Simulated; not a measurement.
# CH5NOSiSn: a few dozen steps of dynamics

Aim: follow CH5NOSiSn for 20 steps with a Langevin thermostat (500 K) and see how far bonds stretch and how energy moves between motion and potential.

Program: an electronic-structure code, Gaussian basis. Level of theory: revPBE/def2-SVP. These are calculated values, not measurements.

**1. The geometry**

The geometry comes from an earlier relaxation with PBE0-D4 in a triple-zeta def2 set; it is a stationary point, not always the lowest conformer. Sn takes the def2 core potential; no spin-orbit term is included.

10 atoms, charge 0, spin multiplicity 1.

Atoms are counted from 1 here; the program's logs count them from 0.

Bond lengths: N1–C2 1.251 Å, N1–H6 1.014 Å, C2–O3 1.373 Å, C2–Sn5 2.228 Å, O3–Si4 1.686 Å, Si4–Sn5 2.540 Å, Si4–H7 1.483 Å, Si4–H8 1.483 Å, Sn5–H9 1.704 Å, Sn5–H10 1.704 Å. Angles: C2–N1–H6 111.5°, N1–C2–O3 119.4°, N1–C2–Sn5 139.8°, O3–C2–Sn5 100.9°, C2–O3–Si4 113.3°, O3–Si4–Sn5 81.3°, O3–Si4–H7 110.2°, O3–Si4–H8 110.2°, Sn5–Si4–H7 120.5°, Sn5–Si4–H8 120.5°, H7–Si4–H8 109.7°, C2–Sn5–Si4 64.6°, C2–Sn5–H9 115.1°, C2–Sn5–H10 115.1°, Si4–Sn5–H9 122.6°, Si4–Sn5–H10 122.6°, H9–Sn5–H10 109.1°.

**2. Dynamics**

The input, in.yaml:

```yaml
crystal:
  periodic: [false, false, false]
  atoms:
    - {symbol: N, position_ang: [-2.198017, 0.727196, -0.563695]}
    - {symbol: C, position_ang: [-1.062949, 0.266045, -0.310142]}
    - {symbol: O, position_ang: [-0.743319, -1.003233, -0.725342]}
    - {symbol: Si, position_ang: [0.820381, -1.468341, -0.300809]}
    - {symbol: Sn, position_ang: [0.830293, 0.866989, 0.698471]}
    - {symbol: H, position_ang: [-2.305139, 1.669175, -0.203958]}
    - {symbol: H, position_ang: [1.613027, -1.769709, -1.517673]}
    - {symbol: H, position_ang: [0.778559, -2.662149, 0.578411]}
    - {symbol: H, position_ang: [0.698566, 1.150562, 2.373286]}
    - {symbol: H, position_ang: [1.651696, 2.172364, -0.025449]}
basis:
  gaussian: {orbitals: def2-SVP}
hamiltonian: {xc: {name: revPBE}}
md: {timestep: 0.5 fs, n_steps: 20, ensemble: nvt_langevin, temperature: 500, initial_velocities: maxwell_boltzmann, friction: 0.01, seed: 617}
```

On the command line:

```sh
$ dft run in.yaml --threads 4 --pin off --events-out ev --progress --plain --max-ram 10444MiB
```

Log, cut to the lines that bear on the results:

```text
Functional definition: revPBE
  name "revPBE"
  cite "Zhang & Yang, Phys. Rev. Lett. 80, 890 (1998) doi:10.1103/PhysRevLett.80.890"
  cite "Perdew, Burke & Ernzerhof, Phys. Rev. Lett. 77, 3865 (1996) doi:10.1103/PhysRevLett.77.3865"
[...]
1250 factors; their error is unknown
[...]
mean field -18355.87583975 eV, -674.5659950513 hartree, gradient 2.3e-5 eV, S^2 0.000000; 0 other end points of the search recorded, 0 dependent functions left out
[...]
reference -18355.87589217 eV, -674.5659969778 hartree; 31, 31 occupied and 80, 80 virtual orbitals, 1250 factors
md step     0: t =     0.00 fs  T =   450.0 K  F+E_penalty+E_count = -18355.87583975 eV  E_kin = 0.581670 eV  (30 SCF iters)
[...]
md step     5: t =     2.50 fs  T =   419.3 K  F+E_penalty+E_count = -18355.81497110 eV  E_kin = 0.541933 eV  (34 SCF iters)
[...]
md step    10: t =     5.00 fs  T =   317.7 K  F+E_penalty+E_count = -18355.67011878 eV  E_kin = 0.410656 eV  (34 SCF iters)
[...]
md step    15: t =     7.50 fs  T =   335.2 K  F+E_penalty+E_count = -18355.69467110 eV  E_kin = 0.433268 eV  (34 SCF iters)
[...]
md step    19: t =     9.50 fs  T =   339.9 K  F+E_penalty+E_count = -18355.70904510 eV  E_kin = 0.439352 eV  (34 SCF iters)
[...]
md step    20: t =    10.00 fs  T =   318.9 K  F+E_penalty+E_count = -18355.68519268 eV  E_kin = 0.412180 eV  (32 SCF iters)
Total energy: -18355.68524488 eV, -674.5589908189 hartree
Atom 0 at    -2.240747     0.778234    -0.517635 Å, force     0.957240    -2.060354    -0.823727 eV/Å
Atom 1 at    -1.078545     0.261793    -0.348062 Å, force    -0.991917     0.119961     0.350821 eV/Å
Atom 2 at    -0.773352    -1.064153    -0.806795 Å, force    -0.581468     0.756774     0.531793 eV/Å
Atom 3 at     0.810872    -1.504496    -0.285235 Å, force     0.345833     1.041855    -0.528874 eV/Å
Atom 4 at     0.847610     0.865834     0.697262 Å, force    -0.177303     0.118808    -0.094717 eV/Å
Atom 5 at    -2.308112     1.730796    -0.208615 Å, force     0.117291     0.963481     0.525331 eV/Å
Atom 6 at     1.605772    -1.672232    -1.515990 Å, force     0.328479    -0.325390    -0.334593 eV/Å
Atom 7 at     1.019437    -2.589978     0.671354 Å, force    -0.275732    -0.693873     0.385954 eV/Å
Atom 8 at     0.774050     1.117565     2.428017 Å, force    -0.005398     0.121198    -0.253237 eV/Å
Atom 9 at     1.308801     2.262102    -0.231715 Å, force     0.282974    -0.042459     0.241249 eV/Å
Dipole moment:     0.565847     0.145941     0.345712 e Å
```

Run time: 19 s. Hardware: 4 threads of Intel Xeon 6975P-C, shared host.

**3. The trajectory**

Step by step, with energies from the first frame:

| time (fs) | T (K) | potential (meV) | Si4–H8 (Å) |
| --- | --- | --- | --- |
| 0.0 | 450 | 0.0 | 1.483 |
| 0.5 | 444 | -3.4 | 1.498 |
| 1.0 | 438 | 4.0 | 1.513 |
| 1.5 | 441 | 17.3 | 1.528 |
| 2.0 | 440 | 35.5 | 1.543 |
| 2.5 | 419 | 60.9 | 1.557 |
| 3.0 | 404 | 92.4 | 1.568 |
| 3.5 | 360 | 124.6 | 1.577 |
| 4.0 | 356 | 154.8 | 1.584 |
| 4.5 | 322 | 183.5 | 1.588 |
| 5.0 | 318 | 205.7 | 1.589 |
| 5.5 | 293 | 219.5 | 1.588 |
| 6.0 | 298 | 223.1 | 1.584 |
| 6.5 | 292 | 215.1 | 1.575 |
| 7.0 | 332 | 199.2 | 1.563 |
| 7.5 | 335 | 181.2 | 1.549 |
| 8.0 | 357 | 163.9 | 1.532 |
| 8.5 | 356 | 152.7 | 1.513 |
| 9.0 | 379 | 152.8 | 1.495 |
| 9.5 | 340 | 166.8 | 1.477 |
| 10.0 | 319 | 190.6 | 1.462 |

Positions (Å) and forces (eV/Å) at 10.0 fs:

```xyz
10

N    -2.241    0.778   -0.518    0.957   -2.060   -0.824
C    -1.079    0.262   -0.348   -0.992    0.120    0.351
O    -0.773   -1.064   -0.807   -0.581    0.757    0.532
Si    0.811   -1.504   -0.285    0.346    1.042   -0.529
Sn    0.848    0.866    0.697   -0.177    0.119   -0.095
H    -2.308    1.731   -0.209    0.117    0.963    0.525
H     1.606   -1.672   -1.516    0.328   -0.325   -0.335
H     1.019   -2.590    0.671   -0.276   -0.694    0.386
H     0.774    1.118    2.428   -0.005    0.121   -0.253
H     1.309    2.262   -0.232    0.283   -0.042    0.241
```

**4. Summary of results**

| quantity | value |
| --- | --- |
| length | 20 steps of 0.5 fs |
| temperature, first and last frame | 450, 319 K |
| temperature, second half | mean 329 K, from 292 to 379 K |
| swing of the potential | 227 meV |
| range of Si4–H8 | 1.462 to 1.589 Å |

The temperature starts at 450 K and ranges from 292 to 450 K; in so small a system it swings widely. Si4–H8 swings most, by 0.13 Å; no bond breaks. A run of 10 fs gives no averages.
